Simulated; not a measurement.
**CaO: varying the input**

The task: vary one input for CaO at random, run each variation, and where one fails, undo its changes one group at a time.

Program: an electronic-structure code. Level of theory: DFT PBE, scalar-relativistic, plane waves, PAW for the reference; the trials change it, as their inputs show. These are calculated values, not measurements.

14 further runs of the same task are left out: 5 that didn't finish, 9 set aside as unsound or not needed.

### Step 1. The system as given

Symmetry: Fm-3m, No. 225, cubic system. The conventional cell has a = 4.807 Å, b = 4.807 Å, c = 4.807 Å, α = 90.00°, β = 90.00°, γ = 90.00°. Ca (site symmetry m-3m) is surrounded by 6 O at 2.40 Å. O (site symmetry m-3m) is surrounded by 6 Ca at 2.40 Å.

Coordinates:

```
Ca O
1.0
     0.00000    2.40356    2.40356
     2.40356    0.00000    2.40356
     2.40356    2.40356    0.00000
Ca O
1 1
Direct
  0.00000 0.00000 0.00000
  0.50000 0.50000 0.50000
```

Source of the structure: the Materials Project (structure only). It is taken as it stands there.

### Step 2. The reference input

Input file input.yaml:

```yaml
crystal:
  lattice:
    - [0.0, 2.403555696, 2.403555696]
    - [2.403555696, 0.0, 2.403555696]
    - [2.403555696, 2.403555696, 0.0]
  atoms:
    - { symbol: Ca, position: [0.0, 0.0, 0.0] }
    - { symbol: O, position: [0.5, 0.5, 0.5] }
basis:
  ecutwfc: 420
kpoints:
  mp_grid: { grid: [8, 8, 8] }
hamiltonian:
  xc: pbe
scf:
  occupations: { method: gaussian, width: 0.1 }
output:
  forces: true
  stress: true
  eigenvalues: true
```

It was run beforehand and gave: -1193.8603 eV/atom at zero smearing, pressure 1.61 GPa, largest force 0.000 eV/Å, gap on the mesh 3.66 eV, in 7 SCF cycles and 1.8 s.

The inputs are trials, many of them unsound on purpose. Their numbers show the effect of the settings and aren't properties of the material. Energies are extrapolated to zero smearing. Many trials also carry a cap on SCF cycles, which stays when other changes are undone.

### Step 3. Trial 1

Input file input.yaml:

```yaml
crystal:
  lattice:
    - [0.0, 2.403555696, 2.403555696]
    - [2.403555696, 0.0, 2.403555696]
    - [2.403555696, 2.403555696, 0.0]
  atoms:
    - { symbol: Ca, position: [0.317, 0.377, 0.815] }
    - { symbol: O, position: [0.817, 0.877, 1.315] }
basis:
  ecutwfc: 320
kpoints:
  mp_grid: { grid: [6, 6, 6], shift: [0, 0, 0.5] }
  band_path: { path: [[0, 0, 0], [0.5, 0, 0], [0.5, 0.5, 0.5]], npoints: 4 }
hamiltonian:
  xc: pbe
scf:
  occupations: { method: gaussian, width: 0.1 }
  convergence: { dr2_threshold: "1e-6 eV" }
output:
  forces: true
  stress: true
  eigenvalues: true
```

Run with:

```console
dft run input.yaml --threads 1 --pin off --max-ram 1331MiB --backend cpu --events-out ev --progress --plain --runs-dir out
```

Output (excerpt; [...] marks lines left out):

```text
Warning: basis.ecutwfc = 320 eV is below the records' recommended 420 eV, and the density's cutoff is lower with it unless basis.ecutrho_ratio is high enough to keep the records' density cutoff: compare with a run at a higher cutoff
Warning: crystal.symmetry: narrowed to the stabiliser of the k-point mesh — unitary ops 48 → 12; excluded 36 operations that carry a point of the 6×6×6 mesh (shift [0, 0, 0.5]) off the mesh (the run samples exactly the mesh kpoints.mp_grid names, as under crystal.symmetry.detect: false, [...]
Warning: scf.convergence.dr2_threshold = 1e-6 eV is looser than this run's default, which is 1e-7 eV or tighter. The error in the forces grows as the threshold's square root, so leave the key out unless less accurate forces are enough
Warning: output.stress: scf.convergence.dr2_threshold = 1e-6 eV is looser than the 2e-10 eV advised for a printed stress (1e-10 eV for each atom of the cell: 2). What an SCF threshold leaves in a stress goes as its square root, and in the free energy as the threshold itself, and one [...]
Warning: RAYON_NUM_THREADS=1 ignored (pool sized by the plan → 1); use --threads N
[...]
Pseudopotentials: kind: paw
Pseudopotential: Ca, paw, valence charge 10, recommended cutoff 420 eV (normal), Ca.paw
Pseudopotential: O, paw, valence charge 6, recommended cutoff 420 eV (normal), O.paw
Functional definition: PBE
[...]
Crystal: 2 atoms, lattice volume = 27.771 Å³
Basis set: ecut = 320 eV, 339 PW (Γ), exchange–correlation on 40×40×40 points (8 copies of the dense FFT grid, shifted against one another)
Bands: 12, of which v1, the nominal top of the filled ones, is band 8 counted from 1 (7 counted from 0)
Symmetry: 12 space group operations
k-points: 28 of 216
[...]
SCF iter   1: F=—  HF=-2387.477217 eV  |F-HF|=—  |Δ(HF+E_count)|=         —  Δρ=9.36e-3  dr2=5.03e-3  ethr=1.77e-3  ⟨swp⟩=6.9  Hψ=2329  notcnv=0
[...]
SCF iter   6: F=-2387.478758 eV  HF=-2387.478758 eV  |F-HF|=9.55e-12  |Δ(HF+E_count)|=   3.49e-7  Δρ=1.64e-5  dr2=5.44e-8  ethr=6.25e-9  ⟨swp⟩=5.0  Hψ=1503  notcnv=0
[...]
NSCF: frozen V_eff on 9 k-points
SCF converged after 6 iterations
Free energy (F): -2387.478758 eV
[...]
E sigma→0 (E₀):  -2387.478758 eV
Fermi energy:    9.594831 eV
[...]
--- Forces (eV/Å), atoms counted from 1 ---
  atom   1  Ca    -0.00000000     0.00000000    -0.00000000
  atom   2  O     -0.00000000     0.00000000    -0.00000000
[...]
--- Stress (GPa, compression-positive) ---
        1.416241       0.019831      -0.019831
        0.019831       1.416241      -0.019831
       -0.019831      -0.019831       1.416241
  P = ⅓ Tr σ = 1.4162 GPa (14.162 kbar)
--- Band table (eV; the first three rows and the last of 28) ---
  k-point 0: bands = ["-29.9477", "-10.8185", "-10.7221", "-10.7221", "-7.7678", "7.4512", "7.6066", "7.6066", "12.7318", "13.9072", "14.0526", "14.0526"]
[...]
```

Wall time 1.8 s (1 thread of an x86-64 CPU, shared host); peak memory 0.27 GiB.

The run converges in 6 SCF iterations on 28 irreducible k-points: energy 121 meV per atom above the reference, pressure 1.42 GPa, gap between the k-points 3.98 eV. It warns that the cutoff lies under the recommended one; that the SCF threshold is loose for the forces; that the mesh lowers the symmetry; that the typed SCF threshold is loose for the stress.

### Step 4. Trial 2

input.yaml: that of step 2 with these lines changed.

```diff
@@ -9,9 +9,14 @@
 basis:
-  ecutwfc: 420
+  ecutwfc: "37 Ry"
 kpoints:
-  mp_grid: { grid: [8, 8, 8] }
+  mp_grid: { grid: [4, 4, 4] }
 hamiltonian:
-  xc: pbe
+  xc: r2scan
+  hubbard: { sites: [{ species: O, l: p, u_eff: 1.6 }] }
+  dispersion: d3bj
+  pseudopotentials: { kind: nc }
 scf:
-  occupations: { method: gaussian, width: 0.1 }
+  occupations: { method: fixed }
+  eigensolver: { kind: davidson, full_accuracy: true }
+  max_iter: 99
 output:
```

Run with:

```console
dft run input.yaml --threads 1 --pin off --max-ram 1331MiB --backend cpu --events-out ev --progress --plain --runs-dir out
```

Output (excerpt; [...] marks lines left out):

```text
Warning: basis.ecutwfc = 503.410645550778 eV is below the records' recommended 1290 eV, and the density's cutoff is lower with it unless basis.ecutrho_ratio is high enough to keep the records' density cutoff: compare with a run at a higher cutoff
Warning: the engine holds no damping parameters fitted to this dispersion correction and functional, so the run takes those fitted to r2scan beside the three-body term, which d3bj leaves out (hamiltonian.dispersion, under Limitations)
Warning: RAYON_NUM_THREADS=1 ignored (pool sized by the plan → 1); use --threads N
[...]
Pseudopotentials: kind: nc
Pseudopotential: Ca, nc, valence charge 10, recommended cutoff 1260 eV (normal), Ca.nc.paw
Pseudopotential: O, nc, valence charge 6, recommended cutoff 1290 eV (normal), O.nc.paw
Functional definition: r2SCAN
[...]
davidson cushion auto → on  (no smearing: the cushion is to keep the highest requested band from converging to the state above it; the Hubbard manifold alone would not arm it, block headroom 4 ≥ Hubbard manifold empty extent 1; pin scf.eigensolver.cushion to override)
Crystal: 2 atoms, lattice volume = 27.771 Å³
[...]
Symmetry: 48 space group operations
Space group: Fm-3m (ITA 225), of the structure as read, at distance tolerance 3.0e-5 Å
k-points: 8 of 64
[...]
SCF iter   1: F=—  HF=-1533.249537 eV  |F-HF|=—  |Δ(HF+E_count)|=         —  Δρ=1.84e-1  dr2=6.04e0  dr2_τ=1.44e1  ethr=1.00e-12  ⟨swp⟩=18.1  Hψ=1552  notcnv=0  reapply=13
[...]
SCF iter   8: F=-1532.360823 eV  HF=-1532.360823 eV  |F-HF|=8.75e-9  |Δ(HF+E_count)|=   3.01e-7  Δρ=5.69e-6  dr2=1.17e-8  dr2_τ=9.71e-10  ethr=1.00e-12  ⟨swp⟩=6.9  Hψ=519  notcnv=0
[...]
SCF converged after 8 iterations
Free energy (F): -1532.360823 eV
[...]
E sigma→0 (E₀):  -1532.360823 eV
Fermi energy:    7.265819 eV
[...]
--- Forces (eV/Å), atoms counted from 1 ---
  atom   1  Ca    -0.00000000     0.00000000     0.00000000
  atom   2  O      0.00000000    -0.00000000    -0.00000000
[...]
--- Stress (GPa, compression-positive) ---
       -1.590804      -0.000000      -0.000000
       -0.000000      -1.590804       0.000000
        0.000000      -0.000000      -1.590804
  P = ⅓ Tr σ = -1.5908 GPa (-15.908 kbar)
--- Band table (eV; the first three rows and the last of 8) ---
  k-point 0: bands = ["-31.0182", "-11.5649", "-11.5649", "-11.5649", "-9.6616", "7.2658", "7.2658", "7.2658", "12.9148", "15.0156", "15.0156", "15.0156"]
[...]
Occupation matrices written to <dir>
```

It took 3.3 s on 1 thread of an x86-64 CPU, shared host; peak memory 0.31 GiB.

The run converges in 8 SCF iterations on 8 irreducible k-points: pressure -1.59 GPa, gap between the k-points 4.86 eV. It warns that the cutoff lies under the recommended one; that the dispersion damping parameters are borrowed. Under a U the state reached may not be the lowest.

### Step 5. Trial 3

input.yaml: that of step 2 with these lines changed.

```diff
@@ -11,5 +11,5 @@
 kpoints:
-  mp_grid: { grid: [8, 8, 8] }
+  mp_grid: { grid: [4, 4, 4], shift: [0.5, 0.5, 0] }
 hamiltonian:
-  xc: pbe
+  xc: pbe0
 scf:
```

Run with:

```console
dft run input.yaml --threads 1 --pin off --max-ram 1331MiB --backend cpu --events-out ev --progress --plain --runs-dir out
```

Output:

```text
Warning: crystal.symmetry: narrowed to the stabiliser of the k-point mesh — unitary ops 48 → 16; excluded 32 operations that carry a point of the 4×4×4 mesh (shift [0.5, 0.5, 0]) off the mesh (the run samples exactly the mesh kpoints.mp_grid names, as under crystal.symmetry.detect: false, and its converged state has the mesh's symmetry, not the crystal's; ε∞, the Born charges and the force constants of a linear response (`dielectric:` by the response, `phonons.method: dfpt`) are averaged over those of the crystal's operations that the state keeps within a tolerance, where `mesh_tensors`, `unaveraged_element` or `gamma_mean_max_change_ev_ang2` stands beside them; a row that `dielectric.field_direction` solves alone is averaged likewise, with nothing beside; a Γ-centred mesh of equal divisions is mapped onto itself by every operation and keeps the whole group, as does a half-shifted one under kpoints.further_shifts: images)
Warning: output.stress: scf.convergence.dr2_threshold = 1e-7 eV (the SCF's general default) is looser than the 2e-10 eV advised for a printed stress (1e-10 eV for each atom of the cell: 2). What an SCF threshold leaves in a stress goes as its square root, and in the free energy as the threshold itself, and one threshold admits the most on a small cell: of the crystals measured, under no hybrid functional and no lock of the moments, on runs that ended without the residual-converged pass, on stresses that held no estimate of that error, the worst erred by over 100 MPa in a component at 1e-7 eV an atom and by under 5 at 1e-10. Set scf.convergence.dr2_threshold to 2e-10 eV or tighter. The threshold is an SCF's pass mark: one that does not reach it within its budget of iterations ends unconverged, or closes short of it on a stop that the run arms, and scf.convergence.dr2_threshold's page says what that costs each kind of run
Warning: output.stress: scf.exx.energy_threshold = 1e-6 eV is looser than the 2e-8 eV advised for a stress under a hybrid functional (1e-8 eV for each atom of the cell: 2). Every SCF of the exchange loop can meet its threshold on dr2 while the loop round them stops early: no threshold on dr2 bounds what that leaves in the stress. Set scf.exx.energy_threshold to 2e-8 eV or tighter. The threshold is the loop's pass mark: a loop that does not reach it within its budget of cycles ends unconverged, and scf.exx.energy_threshold's page has the law
Warning: RAYON_NUM_THREADS=1 ignored (pool sized by the plan → 1); use --threads N
Engine: dft, x86_64-unknown-linux-gnu
Pseudopotentials: kind: paw
Pseudopotential: Ca, paw, valence charge 10, recommended cutoff 420 eV (normal), Ca.paw
Pseudopotential: O, paw, valence charge 6, recommended cutoff 420 eV (normal), O.paw
Functional definition: PBE0
  parameter a = 0.25
  parameter kappa = 0.804
  parameter beta = 0.06672455060314922
  exchange = (1 - a)*pbe_x(kappa = kappa, mu = beta*pi^2/3) + a*exact_x
  correlation = pbe_c(beta = beta)
Crystal: 2 atoms, lattice volume = 27.771 Å³
Basis set: ecut = 420 eV, 537 PW (Γ), exchange–correlation on 48×48×48 points (8 copies of the dense FFT grid, shifted against one another)
Bands: 12, of which v1, the nominal top of the filled ones, is band 8 counted from 1 (7 counted from 0)
Symmetry: 16 space group operations
k-points: 11 of 64
Non-local potential: Ca, projectors of the file, l = 0: 3, l = 1: 2, l = 2: 2
Non-local potential: O, projectors of the file, l = 0: 2, l = 1: 2, l = 2: 1
PAW form: soft (Blöchl's): semilocal exchange-correlation on the pseudo side does not see the compensation charge
PAW frozen core: Ca, regenerated for the run's functional, and the local potential with it (the file was generated under x = pbe(κ = 0.804, μ = 0.2195149727645171), c = pbe(β = 0.06672455060314922))
PAW frozen core: O, regenerated for the run's functional, and the local potential with it (the file was generated under x = pbe(κ = 0.804, μ = 0.2195149727645171), c = pbe(β = 0.06672455060314922))
PAW one-centre angular grid: Ca, 110 points (default); XC on 64 Gauss nodes
PAW one-centre angular grid: O, 110 points (default); XC on 64 Gauss nodes
Initial density: superposition of atomic densities (neutral atoms: chi_scale 0, normalization atom), corrected by the library's trained network
Initial wavefunctions: pseudopotential atomic-orbital guess
Functional: x = pbe(κ = 0.804, μ = 0.2195149727645171), c = pbe(β = 0.06672455060314922), warm-up for x = 0.75 pbe(κ = 0.804, μ = 0.2195149727645171) + 0.25 exact, c = pbe(β = 0.06672455060314922)
SCF iter   1: F=—  HF=-2387.722117 eV  |F-HF|=—  |Δ(HF+E_count)|=         —  Δρ=6.47e-4  dr2=7.08e-5  ethr=1.77e-3  ⟨swp⟩=2.0  Hψ=1010  notcnv=0
preconditioner: auto → none  [insulator: Δε(μ)=4.052 eV  Ē_g=18.108 eV  σ=0.100 eV  W_gap=1.00  n_scr=8 (ndim 8)  ℏωp=26.4 eV  f_vac=0.000  D(μ)=0.00/eV (n_scr^D=0)]
SCF iter   2: F=-2387.722324 eV  HF=-2387.722280 eV  |F-HF|=4.46e-5  |Δ(HF+E_count)|=   1.62e-4  Δρ=3.90e-4  dr2=1.86e-5  ethr=4.43e-7  ⟨swp⟩=3.6  Hψ=315  notcnv=0  defer=2
SCF 1 stopped early in 2 iterations: F = -2387.722324 eV  dr2 = 1.86e-5
Initial density: handed on by an earlier stage of this run
Initial wavefunctions: those handed on with the density
Functional: x = 0.75 pbe(κ = 0.804, μ = 0.2195149727645171) + 0.25 exact, c = pbe(β = 0.06672455060314922)
Frozen-core exchange: fock
SCF iter   1: F=—  HF=-2388.650753 eV  |F-HF|=—  |Δ(HF+E_count)|=         —  Δρ=9.22e-3  dr2=3.88e-2  ethr=1.16e-6  ⟨swp⟩=6.6  Hψ=671  notcnv=0
preconditioner: auto → none  [insulator: Δε(μ)=6.721 eV  Ē_g=21.706 eV  σ=0.100 eV  W_gap=1.00  n_scr=8 (ndim 8)  ℏωp=26.4 eV  f_vac=0.000  D(μ)=0.00/eV (n_scr^D=0)]
SCF iter   2: F=—  HF=-2388.640807 eV  |F-HF|=—  |Δ(HF+E_count)|=   9.95e-3  Δρ=8.32e-3  dr2=1.33e-2  ethr=1.16e-6  ⟨swp⟩=5.3  Hψ=496  notcnv=0
SCF iter   3: F=—  HF=-2388.637948 eV  |F-HF|=—  |Δ(HF+E_count)|=   2.86e-3  Δρ=2.08e-3  dr2=1.90e-3  ethr=1.16e-6  ⟨swp⟩=5.3  Hψ=359  notcnv=0
SCF iter   4: F=—  HF=-2388.646446 eV  |F-HF|=—  |Δ(HF+E_count)|=   8.50e-3  Δρ=1.38e-3  dr2=8.38e-4  ethr=1.16e-6  ⟨swp⟩=4.9  Hψ=391  notcnv=0
iter 5 solved again at ethr=6.38e-8 eV; its pass at ethr=1.16e-6 eV (dr2=1.02e-5 eV) is discarded
SCF iter   5: F=—  HF=-2388.646179 eV  |F-HF|=—  |Δ(HF+E_count)|=   2.67e-4  Δρ=1.96e-4  dr2=2.53e-5  ethr=6.38e-8  ⟨swp⟩=3.0  Hψ=557  notcnv=0
SCF iter   6: F=-2388.646341 eV  HF=-2388.646344 eV  |F-HF|=3.26e-6  |Δ(HF+E_count)|=   1.65e-4  Δρ=1.45e-4  dr2=7.43e-6  ethr=6.31e-8  ⟨swp⟩=4.9  Hψ=385  notcnv=0
SCF 2 stopped early in 6 iterations: F = -2388.646341 eV  dr2 = 7.43e-6
hybrid outer 1: dexx = +1.072e-2 eV, tail = 3.35e-5 eV
Frozen-core exchange: fock
SCF iter   1: F=—  HF=-2388.646449 eV  |F-HF|=—  |Δ(HF+E_count)|=         —  Δρ=4.90e-5  dr2=4.47e-7  ethr=1.05e-6  ⟨swp⟩=4.3  Hψ=327  notcnv=0
preconditioner: auto → none  [insulator: Δε(μ)=6.498 eV  Ē_g=21.630 eV  σ=0.100 eV  W_gap=1.00  n_scr=8 (ndim 8)  ℏωp=26.4 eV  f_vac=0.000  D(μ)=0.00/eV (n_scr^D=0)]
SCF iter   2: F=—  HF=-2388.646450 eV  |F-HF|=—  |Δ(HF+E_count)|=   7.87e-7  Δρ=3.08e-5  dr2=2.40e-7  ethr=2.44e-9  ⟨swp⟩=4.1  Hψ=342  notcnv=0
SCF iter   3: F=-2388.646450 eV  HF=-2388.646450 eV  |F-HF|=6.10e-10  |Δ(HF+E_count)|=   5.52e-8  Δρ=8.66e-6  dr2=1.14e-8  ethr=1.44e-9  ⟨swp⟩=3.1  Hψ=256  notcnv=0
SCF 3 converged in 3 iterations: F = -2388.646450 eV  dr2 = 1.14e-8
  Residual-converged pass: ⟨swp⟩=3.0  Hψ=296  notcnv=0  max |occ|·‖R‖ = 2.2e-6 eV (tolerance 2.4e-6 eV)  dr2=1.16e-8  dr2_onsite=9.33e-10  max |Δocc| = 0.0e0
hybrid outer 2: dexx = +6.815e-7 eV, tail = 3.31e-8 eV, Δε = 4.08e-3 eV (about 1.73e-4 eV left of the loop's levels)
hybrid SCF converged: 2 outer / 9 inner (+2 warm-up), last move |dexx| = 6.82e-7 eV, tail = 3.31e-8 eV
Stability not checked: this state was not tested for a lower state beside it, because the functional holds exact exchange (a hybrid, or Hartree-Fock), whose exchange loop this test does not read (fock_operator; see scf.lower_state_search)
Free energy (F): -2388.646450 eV
Frozen-core exchange: fock
Harris-Foulkes:  -2388.646450 eV  (|F-HF|=6.10e-10)
Internal energy: -2388.646450 eV  (E = F + TS)
E sigma→0 (E₀):  -2388.646450 eV
Fermi energy:    9.352630 eV
--- Per-component energies (eV) ---
  E_band       = -139.813935
  E_kinetic    = 457.057362
  E_local      = -890.841572  (includes V_loc(G=0)·N_el)
  E_nonlocal   = 110.049420
  E_hartree    = 295.798924
  E_xc         = -164.445069
  E_vxc        = -206.846055  (∫ρ·V_xc dr)
  E_exx        = -54.972461  (= α·E_x^exact, valence–valence)
  E_paw        = -1011.362720  (= ΣΔE_a)
  E_vpaw       = -90.888836  (= ΣTr[D̂ρ^β])
  E_aug_tail   = 0.002411  (compensation charges beyond the density's cutoff)
  E_ewald      = -1129.762138
  E_core_change = -0.170616  (= ΣΔE_core)
  E_smearing   = -0.000000  (= −TS)
  E_closure    = 0.000009  (closes the sum)
  Σ components = -2388.646450   (vs F -2388.646450, Δ=4.55e-13)
--- Forces (eV/Å), atoms counted from 1 ---
  atom   1  Ca    -0.00000000     0.00000000     0.00000000
  atom   2  O      0.00000000     0.00000000    -0.00000000
  max |Σ_I F_I| component: 1.18e-29 eV/Å
--- Stress (GPa, compression-positive) ---
       -0.707210       0.000000       0.000000
        0.000000      -0.707210       0.000000
        0.000000       0.000000      -0.741853
  P = ⅓ Tr σ = -0.7188 GPa (-7.188 kbar)
--- Band table (eV; the first three rows and the last of 11) ---
  k-point 0: bands = ["-33.9884", "-13.5534", "-13.3202", "-13.3202", "-10.4976", "5.3629", "6.1034", "6.1034", "13.9971", "14.5844", "15.8193", "15.8193"]
  k-point 1: bands = ["-33.9709", "-13.8077", "-13.3585", "-13.2866", "-10.2388", "4.9896", "5.6347", "5.9460", "14.7285", "14.8876", "15.7017", "16.3448"]
  k-point 2: bands = ["-33.9037", "-14.4229", "-13.4274", "-13.3374", "-9.5897", "3.7074", "5.0108", "5.1229", "15.6925", "16.4166", "17.2954", "17.9447"]
  k-point 10: bands = ["-33.8737", "-13.9299", "-13.8089", "-13.4576", "-10.1098", "4.7896", "4.8845", "5.3818", "13.8900", "17.0473", "17.7427", "18.3766"]
```

It took 16 s on 1 thread of an x86-64 CPU, shared host; peak memory 0.45 GiB.

The run converges in 11 SCF iterations on 11 irreducible k-points: pressure -0.72 GPa, gap between the k-points 6.50 eV. It warns that the mesh lowers the symmetry.

### Step 6. Trial 4

input.yaml: that of step 2 with these lines changed.

```diff
@@ -9,3 +9,3 @@
 basis:
-  ecutwfc: 420
+  ecutwfc: "30 Ry"
 kpoints:
@@ -14,4 +14,7 @@
   xc: pbe
+  pseudopotentials: { kind: nc, frozen_core: stored }
 scf:
   occupations: { method: gaussian, width: 0.1 }
+  mixing: { beta: 0.041 }
+  max_iter: 62
 output:
```

Run with:

```console
dft run input.yaml --threads 1 --pin off --max-ram 1331MiB --backend cpu --events-out ev --progress --plain --runs-dir out
```

Output:

```text
Error: inconsistent input (hamiltonian.pseudopotentials.frozen_core, hamiltonian.pseudopotentials.kind): the key says how the frozen core of a PAW file is taken — remove the key, or set kind: paw or paw_fr
```

It took 0.03 s on 1 thread, shared host; peak memory 0.05 GiB.

The program refuses the input.

(Part 1 of 2 ends here.)
